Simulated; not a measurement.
# LuGaAg: densities and their differences, part 3 of 3

For LuGaAg at its listed geometry, this session asks how the density differs from that of free atoms, which states sit where, how compression changes the bonding charge, how the density follows a moved atom and how the functional moves the density.

DFT r2SCAN, scalar-relativistic, plane waves, PAW. The steps go on from the part before.

## Step 7: The same cell with LDA

Contents of input.yaml:

```yaml
crystal:
  lattice:
    - [0.0, -4.529764, 0.0]
    - [-5.217018, -2.264882, 0.0]
    - [-0.540144, -2.264882, -5.220567]
  atoms:
    - { symbol: Lu, position: [0.462744, 0.783919, 0.290593] }
    - { symbol: Lu, position: [0.537256, 0.216081, 0.709407] }
    - { symbol: Ga, position: [0.159804, 0.797545, 0.882847] }
    - { symbol: Ga, position: [0.840196, 0.202455, 0.117153] }
    - { symbol: Ag, position: [0.826977, 0.624599, 0.721447] }
    - { symbol: Ag, position: [0.173023, 0.375401, 0.278553] }
basis:
  ecutwfc: 420
  fft_grid_basis: typed
kpoints:
  mp_grid: { grid: [10, 10, 10] }
hamiltonian:
  xc: lda
  pseudopotentials: { kind: paw }
scf:
  occupations: { method: gaussian, width: 0.05 }
output:
  forces: true
  stress: true
  eigenvalues: true
  bader: true
  write_density: true
  volumetric_format: npy
```

Command:

```sh
$ dft run input.yaml --threads 2 --pin off --max-ram 4096MiB --backend cpu --events-out ev --progress --plain --runs-dir out
```

The log of the run:

```text
Warning: RAYON_NUM_THREADS=2 ignored (pool sized by the plan → 2); use --threads N
Engine: dft, aarch64-unknown-linux-gnu
Pseudopotentials: kind: paw
Pseudopotential: Lu, paw, valence charge 25, recommended cutoff 420 eV (normal), Lu.paw
Pseudopotential: Ga, paw, valence charge 13, recommended cutoff 420 eV (normal), Ga.paw
Pseudopotential: Ag, paw, valence charge 19, recommended cutoff 420 eV (normal), Ag.paw
Functional definition: SPW92
  exchange = slater_x
  correlation = pw_c
Crystal: 6 atoms, lattice volume = 123.372 Å³
Basis set: ecut = 420 eV, 2417 PW (Γ)
Bands: 69, of which v1, the nominal top of the filled ones, is band 57 counted from 1 (56 counted from 0)
Symmetry: 4 space group operations
Space group: C2/m (ITA 12), of the structure as read, at distance tolerance 5.0e-5 Å
k-points: 282 of 1000
Non-local potential: Lu, projectors of the file, l = 0: 3, l = 1: 2, l = 2: 2, l = 3: 3
Non-local potential: Ga, projectors of the file, l = 0: 2, l = 1: 2, l = 2: 3, l = 3: 1
Non-local potential: Ag, projectors of the file, l = 0: 3, l = 1: 2, l = 2: 2, l = 3: 1
PAW form: soft (Blöchl's): semilocal exchange-correlation on the pseudo side does not see the compensation charge
PAW frozen core: Lu, regenerated for the run's functional, and the local potential with it (the file was generated under x = pbe(κ = 0.804, μ = 0.2195149727645171), c = pbe(β = 0.06672455060314922))
PAW frozen core: Ga, regenerated for the run's functional, and the local potential with it (the file was generated under x = pbe(κ = 0.804, μ = 0.2195149727645171), c = pbe(β = 0.06672455060314922))
PAW frozen core: Ag, regenerated for the run's functional, and the local potential with it (the file was generated under x = pbe(κ = 0.804, μ = 0.2195149727645171), c = pbe(β = 0.06672455060314922))
PAW one-centre angular grid: Lu, 590 points (default); XC on 64 Gauss nodes
PAW one-centre angular grid: Ga, 590 points (default); XC on 64 Gauss nodes
PAW one-centre angular grid: Ag, 590 points (default); XC on 64 Gauss nodes
Initial density: superposition of atomic densities (neutral atoms: chi_scale 0, normalization atom), corrected by the library's trained network
Initial wavefunctions: pseudopotential atomic-orbital guess
Functional: x = slater, c = lda
SCF iter   1: F=—  HF=-51318.947298 eV  |F-HF|=—  |Δ(HF+E_count)|=         —  Δρ=8.36e-3  dr2=6.67e-2  ethr=1.77e-3  ⟨swp⟩=5.2  Hψ=83543  notcnv=0  defer=98
preconditioner: auto → Kerker (q_TF=auto, 2.693 Å⁻¹)  [metal: Δε(μ)=0.003 eV  Ē_g=12.992 eV  σ=0.050 eV  W_gap=0.03  n_scr=40 (ndim 8)  ℏωp=32.4 eV  f_vac=0.000  D(μ)=2.49/eV (n_scr^D=16)]
SCF iter   2: F=—  HF=-51318.930531 eV  |F-HF|=—  |Δ(HF+E_count)|=   1.68e-2  Δρ=3.19e-3  dr2=1.05e-2  ethr=5.85e-5  ⟨swp⟩=2.8  Hψ=41767  notcnv=0  defer=1337
SCF iter   3: F=—  HF=-51318.929120 eV  |F-HF|=—  |Δ(HF+E_count)|=   1.41e-3  Δρ=1.72e-3  dr2=3.85e-3  ethr=9.20e-6  ⟨swp⟩=2.0  Hψ=27599  notcnv=0  defer=1337
SCF iter   4: F=—  HF=-51318.928858 eV  |F-HF|=—  |Δ(HF+E_count)|=   2.62e-4  Δρ=7.74e-4  dr2=1.18e-3  ethr=3.37e-6  ⟨swp⟩=2.8  Hψ=38857  notcnv=0  defer=1337
SCF iter   5: F=—  HF=-51318.928206 eV  |F-HF|=—  |Δ(HF+E_count)|=   6.52e-4  Δρ=3.57e-4  dr2=2.35e-4  ethr=1.03e-6  ⟨swp⟩=2.9  Hψ=37809  notcnv=0  defer=1337
SCF iter   6: F=—  HF=-51318.928164 eV  |F-HF|=—  |Δ(HF+E_count)|=   4.20e-5  Δρ=1.31e-4  dr2=4.12e-5  ethr=2.06e-7  ⟨swp⟩=2.0  Hψ=33547  notcnv=0  defer=1337
SCF iter   7: F=—  HF=-51318.928134 eV  |F-HF|=—  |Δ(HF+E_count)|=   2.93e-5  Δρ=4.89e-5  dr2=3.22e-6  ethr=3.62e-8  ⟨swp⟩=2.0  Hψ=32126  notcnv=0  defer=1337
SCF iter   8: F=—  HF=-51318.928135 eV  |F-HF|=—  |Δ(HF+E_count)|=   8.83e-7  Δρ=2.96e-5  dr2=1.53e-6  ethr=2.83e-9  ⟨swp⟩=3.0  Hψ=39585  notcnv=0  defer=1337
SCF iter   9: F=—  HF=-51318.928135 eV  |F-HF|=—  |Δ(HF+E_count)|=   5.19e-8  Δρ=1.54e-5  dr2=2.33e-7  ethr=1.34e-9  ⟨swp⟩=2.4  Hψ=35193  notcnv=0  defer=1337
SCF iter  10: F=-51318.928135 eV  HF=-51318.928135 eV  |F-HF|=2.91e-8  |Δ(HF+E_count)|=   7.37e-8  Δρ=4.82e-6  dr2=3.12e-8  ethr=8.77e-11  ⟨swp⟩=12.2  Hψ=130626  notcnv=0
SCF 1 converged in 10 iterations: F = -51318.928135 eV  dr2 = 3.12e-8
SCF converged after 10 iterations
Free energy (F): -51318.928135 eV
Harris-Foulkes:  -51318.928135 eV  (|F-HF|=2.91e-8)
Internal energy: -51318.924921 eV  (E = F + TS)
E sigma→0 (E₀):  -51318.926528 eV
Entropy (-TS):   -0.003214 eV (-0.536 meV/atom)
Fermi energy:    14.065551 eV
--- Per-component energies (eV) ---
  E_band       = -577.117582
  E_kinetic    = 2120.066817
  E_local      = -21416.803689  (includes V_loc(G=0)·N_el)
  E_nonlocal   = 2192.650053
  E_hartree    = 9290.017923
  E_xc         = -939.016854
  E_vxc        = -1103.714031  (∫ρ·V_xc dr)
  E_paw        = -25630.008813  (= ΣΔE_a)
  E_vpaw       = -949.373748  (= ΣTr[D̂ρ^β])
  E_aug_tail   = 0.000318  (compensation charges beyond the density's cutoff)
  E_ewald      = -16945.374521
  E_core_change = 9.543844  (= ΣΔE_core)
  E_smearing   = -0.003214  (= −TS)
  E_closure    = -0.000000  (closes the sum)
  Σ components = -51318.928135   (vs F -51318.928135, Δ=0.00e0)
--- Forces (eV/Å), atoms counted from 1 ---
  atom   1  Lu     0.16788030    -0.00000000     0.00387865
  atom   2  Lu    -0.16788030     0.00000000    -0.00387865
  atom   3  Ga     0.05837735    -0.00000000     0.02376288
  atom   4  Ga    -0.05837735     0.00000000    -0.02376288
  atom   5  Ag    -0.02015489     0.00000000    -0.00093821
  atom   6  Ag     0.02015489    -0.00000000     0.00093821
  max |Σ_I F_I| component: 6.94e-18 eV/Å
--- Stress (GPa, compression-positive) ---
       -7.500278       0.000000      -0.401255
        0.000000      -8.927994      -0.000000
       -0.401256      -0.000000      -7.354515
  P = ⅓ Tr σ = -7.9276 GPa (-79.276 kbar)
--- Band table (eV; the first three rows and the last of 282) ---
  k-point 0: bands = ["-78.3324", "-78.3274", "-42.5019", "-42.4941", "-41.8830", "-41.8807", "-41.8754", "-41.8493", "-41.8161", "-41.7883", "-13.2649", "-13.1829", "-13.1611", "-13.1383", "-13.1321", "-13.0713", "-0.6465", "-0.5449", "-0.5371", "-0.4823", "-0.4744", "-0.4594", "-0.4388", "-0.3943", "-0.3898", "-0.3245", "5.0176", "7.5636", "8.4462", "8.4972", "8.5154", "8.6636", "8.6678", "8.6686", "8.6740", "8.6744", "8.6828", "8.6964", "8.6965", "8.7166", "8.7175", "8.7251", "8.7618", "8.8093", "8.8802", "8.9135", "9.0436", "9.2474", "9.3321", "9.3509", "9.4467", "10.4315", "11.2517", "12.8113", "12.8152", "12.9562", "13.4676", "14.0200", "14.5719", "15.6399", "16.6738", "17.1967", "17.5563", "17.8125", "18.1187", "18.8618", "18.9055", "19.3790", "19.8120"]
  k-point 1: bands = ["-78.3324", "-78.3274", "-42.5017", "-42.4943", "-41.8830", "-41.8807", "-41.8753", "-41.8494", "-41.8159", "-41.7884", "-13.2609", "-13.1835", "-13.1606", "-13.1387", "-13.1317", "-13.0758", "-0.6464", "-0.5444", "-0.5372", "-0.4824", "-0.4745", "-0.4596", "-0.4391", "-0.3944", "-0.3898", "-0.3245", "5.0705", "7.5472", "8.4277", "8.4913", "8.5218", "8.6583", "8.6675", "8.6683", "8.6758", "8.6772", "8.6828", "8.6936", "8.6990", "8.7135", "8.7162", "8.7239", "8.7536", "8.8131", "8.8680", "8.9187", "9.0525", "9.1855", "9.2977", "9.4044", "9.4933", "10.3607", "11.1915", "12.4710", "12.9701", "13.3343", "13.5332", "13.9235", "14.5412", "15.8907", "16.7009", "17.0082", "17.1551", "17.7418", "18.0126", "18.7477", "19.2633", "19.4428", "19.8741"]
  k-point 2: bands = ["-78.3324", "-78.3275", "-42.5013", "-42.4948", "-41.8830", "-41.8809", "-41.8751", "-41.8494", "-41.8156", "-41.7886", "-13.2493", "-13.1848", "-13.1594", "-13.1395", "-13.1308", "-13.0889", "-0.6463", "-0.5432", "-0.5376", "-0.4827", "-0.4748", "-0.4602", "-0.4398", "-0.3947", "-0.3899", "-0.3246", "5.2213", "7.4951", "8.3922", "8.4771", "8.5295", "8.6511", "8.6540", "8.6694", "8.6751", "8.6782", "8.6878", "8.6922", "8.7018", "8.7075", "8.7146", "8.7208", "8.7383", "8.8217", "8.8425", "8.8934", "9.0792", "9.1052", "9.2763", "9.4604", "9.5533", "10.1239", "11.1755", "12.2913", "13.0397", "13.6666", "13.6878", "13.9608", "14.5262", "16.2913", "16.5728", "16.6182", "16.8622", "17.5640", "17.7776", "18.6664", "19.3461", "19.5715", "19.8983"]
  k-point 281: bands = ["-78.3324", "-78.3275", "-42.5007", "-42.4961", "-41.8830", "-41.8805", "-41.8751", "-41.8492", "-41.8153", "-41.7888", "-13.2324", "-13.1821", "-13.1761", "-13.1473", "-13.1367", "-13.1053", "-0.6480", "-0.5537", "-0.5437", "-0.4789", "-0.4714", "-0.4543", "-0.4466", "-0.3976", "-0.3896", "-0.3233", "6.4873", "7.6978", "8.3882", "8.5221", "8.6359", "8.6564", "8.6623", "8.6654", "8.6834", "8.6877", "8.6943", "8.6983", "8.7062", "8.7075", "8.7141", "8.7245", "8.7388", "8.8088", "8.8505", "8.9134", "8.9968", "9.1293", "9.1870", "9.5101", "9.5953", "9.8925", "10.2360", "10.8465", "12.6275", "13.5108", "13.5556", "13.9177", "14.5447", "15.6314", "16.3754", "16.9092", "17.1591", "17.4246", "18.0509", "18.4494", "19.0043", "19.5793", "20.0513"]
--- Bader charges: 6 sites ---
  site symbol  charge [e]  shift [e]
     0     Lu      1.4501     0.0000
     1     Lu      1.4501     0.0000
     2     Ga     -0.4971     0.0002
     3     Ga     -0.4971     0.0002
     4     Ag     -0.9530     0.0002
     5     Ag     -0.9530     0.0002
  estimated error of the sums over rays = 8.0e-4 e
```

Wall time 3.7 min (2 threads of Arm Neoverse N1, shared host); peak memory 1.6 GiB.

Density with LDA less that of the base run, valid outside the PAW spheres.

The difference in a lattice plane of the grid's cell (edges 4.53 and 5.72 Å, at 0.202 of the third edge), which holds Lu and Ga.

Values in 10⁻³ e/Å³, 12 rows by 10 columns:
```
 -0.21  -3.30  -0.26   7.57  10.86  10.56   6.17  -1.12  -2.78   0.45
 -5.48  -3.69   3.10  10.32  -9.73 -23.92  -0.92   9.14  -0.04  -4.66
 -3.22  -2.25   3.83  11.47 -23.27  48.41 -12.44   1.88   8.88  -0.06
 -1.11  -1.52   2.03  10.05  -4.36 -10.60  18.81 -19.58  11.86   4.14
  0.41  -0.76   0.14   4.28  10.17  -1.81 -17.40  -4.08  10.81   5.13
  0.01   0.26   0.26   0.06   1.96   6.71   9.99   9.98   6.58   1.89
 -0.77   2.33   2.54   2.08  -1.30  -3.68  -2.63  -1.66  -3.06  -3.48
 -2.68   4.15   0.13   2.48   2.54  -4.88  -6.04  -3.41  -4.02  -6.21
 -3.29   2.32   4.75   2.34   5.73  -2.12   0.22   9.68  10.13   5.83
  8.12  -2.71   1.07   3.49   2.41  -2.72   2.84   8.43 -72.05 -11.62
 10.73  -1.60  -4.65  -1.32  -1.01  -4.24  -3.11   9.90 -57.76 -75.23
 11.17  -0.61  -4.05  -0.11   2.87  -0.20  -4.04  -0.54  11  10.46
```
Columns run along the first of these edges and rows up along the second, over one cell in 10 and 12 even steps from the bottom left corner. Atoms in the plane (fractional): Lu at (0.54, 0.71), Ga at (0.84, 0.12).

How does the change of level move the electrons?

- LDA has more density at the edge of the Lu core regions (up to 0.01 e/Å³) and less 1.6 Å from a Ga nucleus (by 0.008 e/Å³).
- Bader charges are Lu +1.64, Ga −0.64 and Ag −1.00 e with r2SCAN and Lu +1.45, Ga −0.50 and Ag −0.95 e with LDA.

## Step 8: Results

The summary covers parts 1 to 3.

```
                          quantity                                                            value
                   gap on the mesh                                                     none (metal)
                          pressure                                                         -2.8 GPa
                     Bader charges                                   Lu +1.64, Ga -0.64, Ag -1.00 e
     the states at the Fermi level                                    Lu 5d (55 %) and Ga 4p (30 %)
                    at 90 % volume  8.0 GPa, gap none (metal), Bader Lu +1.62, Ga -0.59, Ag -1.02 e
stiffness against the shift of Lu1                                                        4.3 eV/Å²
                          with LDA              gap none (metal), -7.9 GPa, 3.7 min against 7.7 min
```

**Reading.** Ga–Ga goes from 2.55 to 2.46 Å with the volume, and the deformation density at its midpoint from +0.06 to +0.07 e/Å³. LDA has more density at the edge of the Lu core regions (up to 0.01 e/Å³) and less 1.6 Å from a Ga nucleus (by 0.008 e/Å³). The runs treat Lu without spin-orbit coupling.
